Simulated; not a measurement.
# BFH₄SSi: single points with varied inputs

Aim: run BFH₄SSi under a spread of inputs, and see what each costs and gives.

Computed with an electronic-structure code, Gaussian basis. Level: the settings change from run to run.

## 1. The geometry

The structure was relaxed beforehand with PBE0-D4 in a triple-zeta def2 set.

SMILES `FB[SiH2]S`, 8 atoms, charge 0, spin multiplicity 1.

Atoms are counted from 1 here; the program's logs count them from 0.

Bond lengths: F1–B2 1.323 Å, B2–Si3 2.029 Å, B2–H5 1.202 Å, Si3–S4 2.154 Å, Si3–H6 1.488 Å, Si3–H7 1.485 Å, S4–H8 1.344 Å. Angles: F1–B2–Si3 119.8°, F1–B2–H5 116.6°, Si3–B2–H5 123.4°, B2–Si3–S4 104.1°, B2–Si3–H6 114.9°, B2–Si3–H7 112.4°, S4–Si3–H6 111.4°, S4–Si3–H7 104.0°, H6–Si3–H7 109.5°, Si3–S4–H8 94.7°.

Coordinates:

```xyz
8

F    -1.8053   -1.1843    0.5874
B    -0.7988   -0.4434    1.0208
Si    0.1832    0.7777   -0.2687
S     1.7798   -0.4472   -1.0363
H    -0.4599   -0.6110    2.1617
H    -0.6538    1.3302   -1.3683
H     0.8846    1.8870    0.4262
H     0.9625   -1.3661   -1.5788
```

## 2. HSE06/def2-mTZVPP

Set apart from the defaults: multiplicity 3, finite nuclei, high accuracy.

File in.yaml:

```yaml
crystal:
  periodic: [false, false, false]
  atoms:
    - {symbol: F, position_ang: [-1.805329, -1.184295, 0.587427]}
    - {symbol: B, position_ang: [-0.798850, -0.443444, 1.020844]}
    - {symbol: Si, position_ang: [0.183159, 0.777747, -0.268668]}
    - {symbol: S, position_ang: [1.779823, -0.447246, -1.036297]}
    - {symbol: H, position_ang: [-0.459922, -0.610971, 2.161712]}
    - {symbol: H, position_ang: [-0.653759, 1.330183, -1.368256]}
    - {symbol: H, position_ang: [0.884572, 1.887049, 0.426232]}
    - {symbol: H, position_ang: [0.962505, -1.366124, -1.578795]}
basis:
  gaussian: {orbitals: def2-mTZVPP, nuclear_model: gaussian}
magnetization: {spin_polarized: true, initial_magnetization: 2}
hamiltonian: {xc: {name: HSE06}}
accuracy: high
```

Launch:

```bash
dft run in.yaml --threads 2 --pin off --events-out ev --progress --plain --max-ram 4352MiB
```

Log:

```text
Functional definition: HSE06
  name "HSE06"
  cite "Heyd, Scuseria & Ernzerhof, J. Chem. Phys. 118, 8207 (2003) doi:10.1063/1.1564060"
  cite "Krukau, Vydrov, Izmaylov & Scuseria, J. Chem. Phys. 125, 224106 (2006) doi:10.1063/1.2404663"
  cite "Heyd & Scuseria, J. Chem. Phys. 120, 7274 (2004) doi:10.1063/1.1668634"
  cite "Ernzerhof & Perdew, J. Chem. Phys. 109, 3313 (1998) doi:10.1063/1.476928"
  cite "Perdew, Burke & Ernzerhof, Phys. Rev. Lett. 77, 3865 (1996) doi:10.1103/PhysRevLett.77.3865"
  parent pbe
  parameter a = 0.25
  parameter omega = 0.11/bohr
  # The whole range is PBE's own exchange, as in plane waves. The composition of these papers is wPBEh.
  exchange = pbe_x - a*pbe_x_sr(omega) + a*exact_x_sr(omega)
  correlation = pbe_c
2370 factors; integrals over basis functions are off by at most 5.3e-9 eV
112 factors; integrals over basis functions are off by at most 1.8e-9 eV
mean field evaluation 1: about -22155.1010 eV, gradient 2.7e1 eV
mean field evaluation 2: about -22130.9682 eV, gradient 6.5e1 eV
mean field evaluation 4: about -22159.6389 eV, gradient 5.3e0 eV
mean field evaluation 8: about -22159.8077 eV, gradient 1.7e-1 eV
mean field evaluation 16: about -22159.8162 eV, gradient 4.3e-4 eV
mean field -22159.81621939 eV, -814.3582255996 hartree, gradient 8.3e-8 eV, S^2 2.007133; 0 other end points of the search recorded, 0 dependent functions left out
reference -22159.81622379 eV, -814.3582257614 hartree; 25, 23 occupied and 92, 94 virtual orbitals, 2370 factors
Total energy: -22159.81622379 eV, -814.3582257614 hartree
```

It took 12 s on 2 threads of Arm Neoverse V1, shared host; peak memory 0.65 GiB.

⟨S²⟩ 2.007.

## 3. SPW92/def2-TZVPP

This run has charge +1, multiplicity 2, coordinates scaled by 0.92.

File in.yaml:

```yaml
crystal:
  periodic: [false, false, false]
  atoms:
    - {symbol: F, position_ang: [-1.660902, -1.089551, 0.540433]}
    - {symbol: B, position_ang: [-0.734942, -0.407968, 0.939176]}
    - {symbol: Si, position_ang: [0.168506, 0.715528, -0.247175]}
    - {symbol: S, position_ang: [1.637437, -0.411466, -0.953393]}
    - {symbol: H, position_ang: [-0.423129, -0.562093, 1.988775]}
    - {symbol: H, position_ang: [-0.601458, 1.223768, -1.258796]}
    - {symbol: H, position_ang: [0.813806, 1.736085, 0.392133]}
    - {symbol: H, position_ang: [0.885505, -1.256834, -1.452491]}
basis:
  gaussian: {orbitals: def2-TZVPP}
total_charge: 1
magnetization: {spin_polarized: true, initial_magnetization: 1}
hamiltonian: {xc: {name: SPW92}}
output: {forces: true}
```

Launched as before.

Log (excerpt; [...] marks lines left out):

```text
Functional definition: SPW92
  name "SPW92"
  cite "Dirac, Proc. Camb. Phil. Soc. 26, 376 (1930) doi:10.1017/S0305004100016108"
  cite "Slater, Phys. Rev. 81, 385 (1951) doi:10.1103/PhysRev.81.385"
  cite "Perdew & Wang, Phys. Rev. B 45, 13244 (1992) doi:10.1103/PhysRevB.45.13244"
[...]
1133 factors; their error is unknown
[...]
mean field -22069.56494765 eV, -811.0415525376 hartree, gradient 2.6e-5 eV, S^2 0.751552; 0 other end points of the search recorded, 0 dependent functions left out
[...]
reference -22069.56498602 eV, -811.0415539479 hartree; 24, 23 occupied and 178, 179 virtual orbitals, 1133 factors
Total energy: -22069.56498602 eV, -811.0415539479 hartree
Atom 0 at    -1.660902    -1.089551     0.540433 Å, force    -3.576365    -2.438085    -1.793999 eV/Å
Atom 1 at    -0.734942    -0.407968     0.939176 Å, force     0.380463    -0.031841     0.862575 eV/Å
Atom 2 at     0.168506     0.715528    -0.247175 Å, force     0.565437     1.664716    -0.364053 eV/Å
Atom 3 at     1.637437    -0.411466    -0.953393 Å, force     4.505433     0.880506     0.897244 eV/Å
Atom 4 at    -0.423129    -0.562093     1.988775 Å, force     1.305452     0.118098     3.036009 eV/Å
Atom 5 at    -0.601458     1.223768    -1.258796 Å, force    -2.037909     0.694774    -2.142780 eV/Å
Atom 6 at     0.813806     1.736085     0.392133 Å, force     1.301229     2.035028     1.516687 eV/Å
Atom 7 at     0.885505    -1.256834    -1.452491 Å, force    -2.443740    -2.923196    -2.011682 eV/Å
Dipole moment:    -0.000248     0.054607    -0.001776 e Å
```

It took 3.1 s on 2 threads of Arm Neoverse V1, shared host.

Largest force 4.685 eV/Å, ⟨S²⟩ 0.752.

## 4. B3LYP5/def2-TZVPP

This run has charge -1, multiplicity 2, restricted open-shell orbitals.

File in.yaml:

```yaml
crystal:
  periodic: [false, false, false]
  atoms:
    - {symbol: F, position_ang: [-1.805329, -1.184295, 0.587427]}
    - {symbol: B, position_ang: [-0.798850, -0.443444, 1.020844]}
    - {symbol: Si, position_ang: [0.183159, 0.777747, -0.268668]}
    - {symbol: S, position_ang: [1.779823, -0.447246, -1.036297]}
    - {symbol: H, position_ang: [-0.459922, -0.610971, 2.161712]}
    - {symbol: H, position_ang: [-0.653759, 1.330183, -1.368256]}
    - {symbol: H, position_ang: [0.884572, 1.887049, 0.426232]}
    - {symbol: H, position_ang: [0.962505, -1.366124, -1.578795]}
basis:
  gaussian: {orbitals: def2-TZVPP}
total_charge: -1
magnetization: {spin_polarized: false, initial_magnetization: 1}
hamiltonian: {xc: {name: B3LYP5}}
output: {forces: true}
```

Same command.

Log (excerpt; [...] marks lines left out):

```text
Functional definition: B3LYP5
  name "B3LYP5"
  cite "Stephens, Devlin, Chabalowski & Frisch, J. Phys. Chem. 98, 11623 (1994) doi:10.1021/j100096a001"
  cite "Becke, Phys. Rev. A 38, 3098 (1988) doi:10.1103/PhysRevA.38.3098"
  cite "Lee, Yang & Parr, Phys. Rev. B 37, 785 (1988) doi:10.1103/PhysRevB.37.785"
  cite "Vosko, Wilk & Nusair, Can. J. Phys. 58, 1200 (1980) doi:10.1139/p80-159"
[...]
1148 factors; their error is unknown
[...]
mean field -22171.30532786 eV, -814.7804425483 hartree, gradient 2.5e-5 eV, S^2 0.750000; 0 other end points of the search recorded, 0 dependent functions left out
[...]
reference -22171.30560101 eV, -814.7804525865 hartree; 25, 24 occupied and 177, 178 virtual orbitals, 1148 factors
Total energy: -22171.30560101 eV, -814.7804525865 hartree
Atom 0 at    -1.805329    -1.184295     0.587427 Å, force    -2.212984    -1.679082    -0.857974 eV/Å
Atom 1 at    -0.798850    -0.443444     1.020844 Å, force     1.879523     2.359943     0.211411 eV/Å
Atom 2 at     0.183159     0.777747    -0.268668 Å, force    -1.817272    -0.674333     1.957989 eV/Å
Atom 3 at     1.779823    -0.447246    -1.036297 Å, force     1.472876    -0.372548    -1.138046 eV/Å
Atom 4 at    -0.459922    -0.610971     2.161712 Å, force     0.155928     0.006522     0.203374 eV/Å
Atom 5 at    -0.653759     1.330183    -1.368256 Å, force     0.172868     0.152215    -0.319595 eV/Å
Atom 6 at     0.884572     1.887049     0.426232 Å, force     0.329115     0.163529    -0.210986 eV/Å
Atom 7 at     0.962505    -1.366124    -1.578795 Å, force     0.019947     0.043755     0.153827 eV/Å
Dipole moment:     0.285313    -0.108575    -0.509237 e Å
```

Run time: 8.5 s. Hardware: 2 threads of Arm Neoverse V1, shared host; peak memory 0.7 GiB.

Largest force 3.024 eV/Å.

## 5. r2SCANh/aug-cc-pVDZ

Set apart from the defaults: high accuracy.

Edit in.yaml of step 4 so:

```diff
@@ -12,6 +12,4 @@
 basis:
-  gaussian: {orbitals: def2-TZVPP}
-total_charge: -1
-magnetization: {spin_polarized: false, initial_magnetization: 1}
-hamiltonian: {xc: {name: B3LYP5}}
-output: {forces: true}
+  gaussian: {orbitals: aug-cc-pVDZ}
+hamiltonian: {xc: {name: r2SCANh}}
+accuracy: high
```

Same command.

Log (excerpt; [...] marks lines left out):

```text
Functional definition: r2SCANh
  name "r2SCANh"
  cite "Bursch, Neugebauer, Ehlert & Grimme, J. Chem. Phys. 156, 134105 (2022) doi:10.1063/5.0086040"
  cite "Furness, Kaplan, Ning, Perdew & Sun, J. Phys. Chem. Lett. 11, 8208 (2020) doi:10.1021/acs.jpclett.0c02405"
  cite "Furness, Kaplan, Ning, Perdew & Sun, J. Phys. Chem. Lett. 11, 9248 (2020) doi:10.1021/acs.jpclett.0c03077"
  parent r2scan
[...]
2736 factors; integrals over basis functions are off by at most 3.5e-9 eV
[...]
mean field -22169.79168726 eV, -814.7248172824 hartree, gradient 2.7e-8 eV, S^2 0.000000; 0 other end points of the search recorded, 0 dependent functions left out
reference -22169.79169107 eV, -814.7248174222 hartree; 24, 24 occupied and 112, 112 virtual orbitals, 2736 factors
Total energy: -22169.79169107 eV, -814.7248174222 hartree
```

It took 19 s on 2 threads of Arm Neoverse V1, shared host; peak memory 0.68 GiB.

## 6. r2SCANh/cc-pVDZ

Options: coordinates scaled by 0.96, D3(BJ) with three-body dispersion, high accuracy.

File in.yaml:

```yaml
crystal:
  periodic: [false, false, false]
  atoms:
    - {symbol: F, position_ang: [-1.733116, -1.136923, 0.563930]}
    - {symbol: B, position_ang: [-0.766896, -0.425706, 0.980010]}
    - {symbol: Si, position_ang: [0.175833, 0.746637, -0.257921]}
    - {symbol: S, position_ang: [1.708630, -0.429356, -0.994845]}
    - {symbol: H, position_ang: [-0.441526, -0.586532, 2.075244]}
    - {symbol: H, position_ang: [-0.627609, 1.276976, -1.313526]}
    - {symbol: H, position_ang: [0.849189, 1.811567, 0.409183]}
    - {symbol: H, position_ang: [0.924005, -1.311479, -1.515643]}
basis:
  gaussian: {orbitals: cc-pVDZ}
hamiltonian: {xc: {name: r2SCANh}, dispersion: d3bjatm}
accuracy: high
output: {forces: true}
```

Launched as before.

Log (excerpt; [...] marks lines left out):

```text
Functional definition: r2SCANh
  name "r2SCANh"
  cite "Bursch, Neugebauer, Ehlert & Grimme, J. Chem. Phys. 156, 134105 (2022) doi:10.1063/5.0086040"
  cite "Furness, Kaplan, Ning, Perdew & Sun, J. Phys. Chem. Lett. 11, 8208 (2020) doi:10.1021/acs.jpclett.0c02405"
  cite "Furness, Kaplan, Ning, Perdew & Sun, J. Phys. Chem. Lett. 11, 9248 (2020) doi:10.1021/acs.jpclett.0c03077"
  parent r2scan
[...]
1941 factors; integrals over basis functions are off by at most 3.6e-9 eV
[...]
mean field -22169.00066644 eV, -814.6957478035 hartree, gradient 3.5e-8 eV, S^2 0.000000; 0 other end points of the search recorded, 0 dependent functions left out
[...]
reference -22169.00066712 eV, -814.6957478285 hartree; 24, 24 occupied and 60, 60 virtual orbitals, 1941 factors
Total energy: -22169.05190018 eV, -814.6976306087 hartree
Atom 0 at    -1.733116    -1.136923     0.563930 Å, force    -2.782427    -2.070311    -1.196523 eV/Å
Atom 1 at    -0.766896    -0.425706     0.980010 Å, force     1.515757     1.387420     0.519011 eV/Å
Atom 2 at     0.175833     0.746637    -0.257921 Å, force    -0.673801     0.465164     0.334607 eV/Å
Atom 3 at     1.708630    -0.429356    -0.994845 Å, force     2.685389     0.164878     0.068694 eV/Å
Atom 4 at    -0.441526    -0.586532     2.075244 Å, force     0.542629    -0.185194     1.527773 eV/Å
Atom 5 at    -0.627609     1.276976    -1.313526 Å, force    -0.817849     0.552697    -1.080773 eV/Å
Atom 6 at     0.849189     1.811567     0.409183 Å, force     0.683500     1.092210     0.661835 eV/Å
Atom 7 at     0.924005    -1.311479    -1.515643 Å, force    -1.153197    -1.406864    -0.834625 eV/Å
Dipole moment:    -0.180280    -0.006331     0.008346 e Å
```

Wall time 12 s (2 threads of Arm Neoverse V1, shared host).

Largest force 3.669 eV/Å, dipole 0.87 D.

## 7. B2PLYP/cc-pVTZ-DK

Options: finite nuclei.

File in.yaml:

```yaml
crystal:
  periodic: [false, false, false]
  atoms:
    - {symbol: F, position_ang: [-1.805329, -1.184295, 0.587427]}
    - {symbol: B, position_ang: [-0.798850, -0.443444, 1.020844]}
    - {symbol: Si, position_ang: [0.183159, 0.777747, -0.268668]}
    - {symbol: S, position_ang: [1.779823, -0.447246, -1.036297]}
    - {symbol: H, position_ang: [-0.459922, -0.610971, 2.161712]}
    - {symbol: H, position_ang: [-0.653759, 1.330183, -1.368256]}
    - {symbol: H, position_ang: [0.884572, 1.887049, 0.426232]}
    - {symbol: H, position_ang: [0.962505, -1.366124, -1.578795]}
basis:
  gaussian: {orbitals: cc-pVTZ-DK, nuclear_model: gaussian}
hamiltonian: {xc: {name: B2PLYP}}
output: {forces: true}
```

Same command.

Log (excerpt; [...] marks lines left out):

```text
Functional definition: B2PLYP
  name "B2PLYP"
  cite "Grimme, J. Chem. Phys. 124, 034108 (2006) doi:10.1063/1.2148954"
  cite "Becke, Phys. Rev. A 38, 3098 (1988) doi:10.1103/PhysRevA.38.3098"
  cite "Lee, Yang & Parr, Phys. Rev. B 37, 785 (1988) doi:10.1103/PhysRevB.37.785"
[...]
1069 factors; integrals over basis functions are off by at most 8.0e-4 eV
[...]
mean field -22208.87282616 eV, -816.1610226468 hartree, gradient 7.1e-6 eV, S^2 0.000000; 0 other end points of the search recorded, 0 dependent functions left out
12 core orbitals not correlated: weight in the atoms' cores, before any rotation towards them, 1.000 or more for the frozen orbitals, at most 0.000 for the correlated occupied ones
reference -22208.87299061 eV, -816.1610286903 hartree; 12, 12 occupied and 160, 160 virtual orbitals, 1069 factors
second order -21.36504891 eV of doubles, -0.00000000 eV of singles
[...]
Total energy: -22214.64155382 eV, -816.3730194780 hartree
Relativity: scalar
Atom 0 at    -1.805329    -1.184295     0.587427 Å, force    -0.103199    -0.075533    -0.036198 eV/Å
Atom 1 at    -0.798850    -0.443444     1.020844 Å, force     0.100041     0.039322     0.234800 eV/Å
Atom 2 at     0.183159     0.777747    -0.268668 Å, force    -0.153450     0.256685     0.056991 eV/Å
Atom 3 at     1.779823    -0.447246    -1.036297 Å, force     0.173095    -0.151691    -0.126077 eV/Å
Atom 4 at    -0.459922    -0.610971     2.161712 Å, force    -0.050709     0.026918    -0.170922 eV/Å
Atom 5 at    -0.653759     1.330183    -1.368256 Å, force     0.058677    -0.039581     0.088751 eV/Å
Atom 6 at     0.884572     1.887049     0.426232 Å, force    -0.054327    -0.068502    -0.055029 eV/Å
Atom 7 at     0.962505    -1.366124    -1.578795 Å, force     0.029872     0.012383     0.007684 eV/Å
Dipole moment:    -0.141664     0.061548     0.049308 e Å
```

Run time: 15 s. Hardware: 2 threads of Arm Neoverse V1, shared host; peak memory 0.57 GiB.

Largest force 0.304 eV/Å, dipole 0.78 D.

## 8. rPW86-PBE/def2-TZVPP

Set apart from the defaults: charge +1, multiplicity 2, restricted open-shell orbitals, D4 dispersion.

Edit in.yaml of step 7 so:

```diff
@@ -12,4 +12,5 @@
 basis:
-  gaussian: {orbitals: cc-pVTZ-DK, nuclear_model: gaussian}
-hamiltonian: {xc: {name: B2PLYP}}
-output: {forces: true}
+  gaussian: {orbitals: def2-TZVPP}
+total_charge: 1
+magnetization: {spin_polarized: false, initial_magnetization: 1}
+hamiltonian: {xc: {name: rPW86-PBE}, dispersion: d4}
```

Launched as before.

Log:

```text
Functional definition: rPW86-PBE
  name "rPW86-PBE"
  cite "Murray, Lee & Langreth, J. Chem. Theory Comput. 5, 2754 (2009) doi:10.1021/ct900365q"
  cite "Perdew, Burke & Ernzerhof, Phys. Rev. Lett. 77, 3865 (1996) doi:10.1103/PhysRevLett.77.3865"
  parent pbe
  exchange = rpw86_x
  correlation = pbe_c
1133 factors; their error is unknown
mean field evaluation 1: about -22180.4867 eV, gradient 7.1e1 eV
mean field evaluation 2: about -21993.5793 eV, gradient 2.3e2 eV
mean field evaluation 4: about -22188.9708 eV, gradient 1.9e1 eV
mean field evaluation 8: about -22189.8541 eV, gradient 3.7e-1 eV
mean field evaluation 16: about -22189.8287 eV, gradient 5.2e-3 eV
mean field evaluation 32: about -22189.7426 eV, gradient 4.3e0 eV
mean field -22189.82873899 eV, -815.4611653518 hartree, gradient 3.8e-5 eV, S^2 0.750000; 3 other end points of the search recorded, 0 dependent functions left out
reference -22189.82885081 eV, -815.4611694611 hartree; 24, 23 occupied and 178, 179 virtual orbitals, 1133 factors
Total energy: -22189.99176741 eV, -815.4671565356 hartree
```

Wall time 19 s (2 threads of Arm Neoverse V1, shared host); peak memory 0.44 GiB.

## 9. CCSD(T)/aug-cc-pVDZ

This run has atoms shaken by 0.15 Å, 4 DIIS vectors.

File in.yaml:

```yaml
crystal:
  periodic: [false, false, false]
  atoms:
    - {symbol: F, position_ang: [-1.813869, -1.280491, 0.583786]}
    - {symbol: B, position_ang: [-0.475975, -0.115981, 0.920993]}
    - {symbol: Si, position_ang: [0.079470, 0.696947, -0.156341]}
    - {symbol: S, position_ang: [1.997514, -0.520956, -0.795256]}
    - {symbol: H, position_ang: [-0.539125, -0.649656, 2.244969]}
    - {symbol: H, position_ang: [-0.706610, 1.529498, -1.241245]}
    - {symbol: H, position_ang: [1.006730, 2.086527, 0.656273]}
    - {symbol: H, position_ang: [1.123524, -1.259517, -1.939705]}
basis:
  gaussian: {orbitals: aug-cc-pVDZ}
hamiltonian: {xc: {name: HF}}
correlation: {method: ccsd_t, diis_vectors: 4}
```

Same command.

Log (excerpt; [...] marks lines left out):

```text
Functional definition: HF
  name "HF"
  cite "Fock, Z. Phys. 61, 126 (1930) doi:10.1007/BF01340294"
  parent pbe
[...]
1333 factors; integrals over basis functions are off by at most 6.1e-4 eV
[...]
mean field -22112.11495245 eV, -812.6052363727 hartree, gradient 3.2e-6 eV, S^2 0.000000; 0 other end points of the search recorded, 0 dependent functions left out
12 core orbitals not correlated: weight in the atoms' cores, before any rotation towards them, 1.000 or more for the frozen orbitals, at most 0.000 for the correlated occupied ones
reference -22112.11495245 eV, -812.6052363727 hartree; 12, 12 occupied and 112, 112 virtual orbitals, 1333 factors
second order -15.54626005 eV of doubles, -0.00000000 eV of singles
cycle   1  -16.04272795 eV  change   -5.0e-1 eV  update   1.6e-1
[...]
cycle  14  -16.86829027 eV  change   -8.2e-7 eV  update   2.1e-5
perturbative correction -0.70180104 eV, -0.0257907126 hartree
Total energy: -22129.68504376 eV, -813.2509253190 hartree
```

It took 22 s on 2 threads of Arm Neoverse V1, shared host; peak memory 0.81 GiB.

T1 0.024.

## 10. PBE0-DH/6-31G

File in.yaml:

```yaml
crystal:
  periodic: [false, false, false]
  atoms:
    - {symbol: F, position_ang: [-1.805329, -1.184295, 0.587427]}
    - {symbol: B, position_ang: [-0.798850, -0.443444, 1.020844]}
    - {symbol: Si, position_ang: [0.183159, 0.777747, -0.268668]}
    - {symbol: S, position_ang: [1.779823, -0.447246, -1.036297]}
    - {symbol: H, position_ang: [-0.459922, -0.610971, 2.161712]}
    - {symbol: H, position_ang: [-0.653759, 1.330183, -1.368256]}
    - {symbol: H, position_ang: [0.884572, 1.887049, 0.426232]}
    - {symbol: H, position_ang: [0.962505, -1.366124, -1.578795]}
basis:
  gaussian: {orbitals: 6-31G}
hamiltonian: {xc: {name: PBE0-DH}}
```

Launched as before.

Log (excerpt; [...] marks lines left out):

```text
Functional definition: PBE0-DH
  name "PBE0-DH"
  cite "Brémond & Adamo, J. Chem. Phys. 135, 024106 (2011) doi:10.1063/1.3604569"
  cite "Perdew, Burke & Ernzerhof, Phys. Rev. Lett. 77, 3865 (1996) doi:10.1103/PhysRevLett.77.3865"
[...]
609 factors; integrals over basis functions are off by at most 2.6e-4 eV
[...]
mean field -22154.39865463 eV, -814.1591337667 hartree, gradient 8.2e-7 eV, S^2 0.000000; 0 other end points of the search recorded, 0 dependent functions left out
12 core orbitals not correlated: weight in the atoms' cores, before any rotation towards them, 1.000 or more for the frozen orbitals, at most 0.000 for the correlated occupied ones
reference -22154.39867079 eV, -814.1591343609 hartree; 12, 12 occupied and 28, 28 virtual orbitals, 609 factors
second order -9.62559640 eV of doubles, -0.00000000 eV of singles
Total energy: -22155.60187034 eV, -814.2033511287 hartree
```

It took 1.6 s on 2 threads of Arm Neoverse V1, shared host.

## 11. All runs side by side

```csv
level,charge,multiplicity,geometry,functions,energy (eV),time
HSE06/def2-mTZVPP,0,3,relaxed,117,-22159.816,12 s
SPW92/def2-TZVPP,1,2,scaled,202,-22069.565,3.1 s
B3LYP5/def2-TZVPP,-1,2,relaxed,202,-22171.306,8.5 s
r2SCANh/aug-cc-pVDZ,0,1,relaxed,136,-22169.792,19 s
r2SCANh/cc-pVDZ,0,1,scaled,84,-22169.052,12 s
B2PLYP/cc-pVTZ-DK,0,1,relaxed,184,-22214.642,15 s
rPW86-PBE/def2-TZVPP,1,2,relaxed,202,-22189.992,19 s
CCSD(T)/aug-cc-pVDZ,0,1,shaken,136,-22129.685,22 s
PBE0-DH/6-31G,0,1,relaxed,52,-22155.602,1.6 s
```

## 12. Results

| quantity | value |
| --- | --- |
| runs | 9 |
| quickest | PBE0-DH/6-31G, 1.6 s |
| slowest | CCSD(T)/aug-cc-pVDZ, 22 s |
| spread of total energies, same state and geometry | 59.0 eV |

What this shows: Run time spans a factor of 14, from PBE0-DH/6-31G to CCSD(T)/aug-cc-pVDZ. The jobs differ in tasks and options as well as level. Total energies at one charge and spin differ by 59 eV between levels, so only differences within one level mean anything. Some of these runs are scalar-relativistic and others not, which shifts the totals of all-electron atoms past neon by eV; core potentials, where a basis has them, take the core out of the total altogether. At the PBE0-D4/def2-TZVP geometry and in the same state, runs without warnings or point charges leave forces up to 0.30 eV/Å (B2PLYP/cc-pVTZ-DK), against 3.7 eV/Å where the atoms were moved.
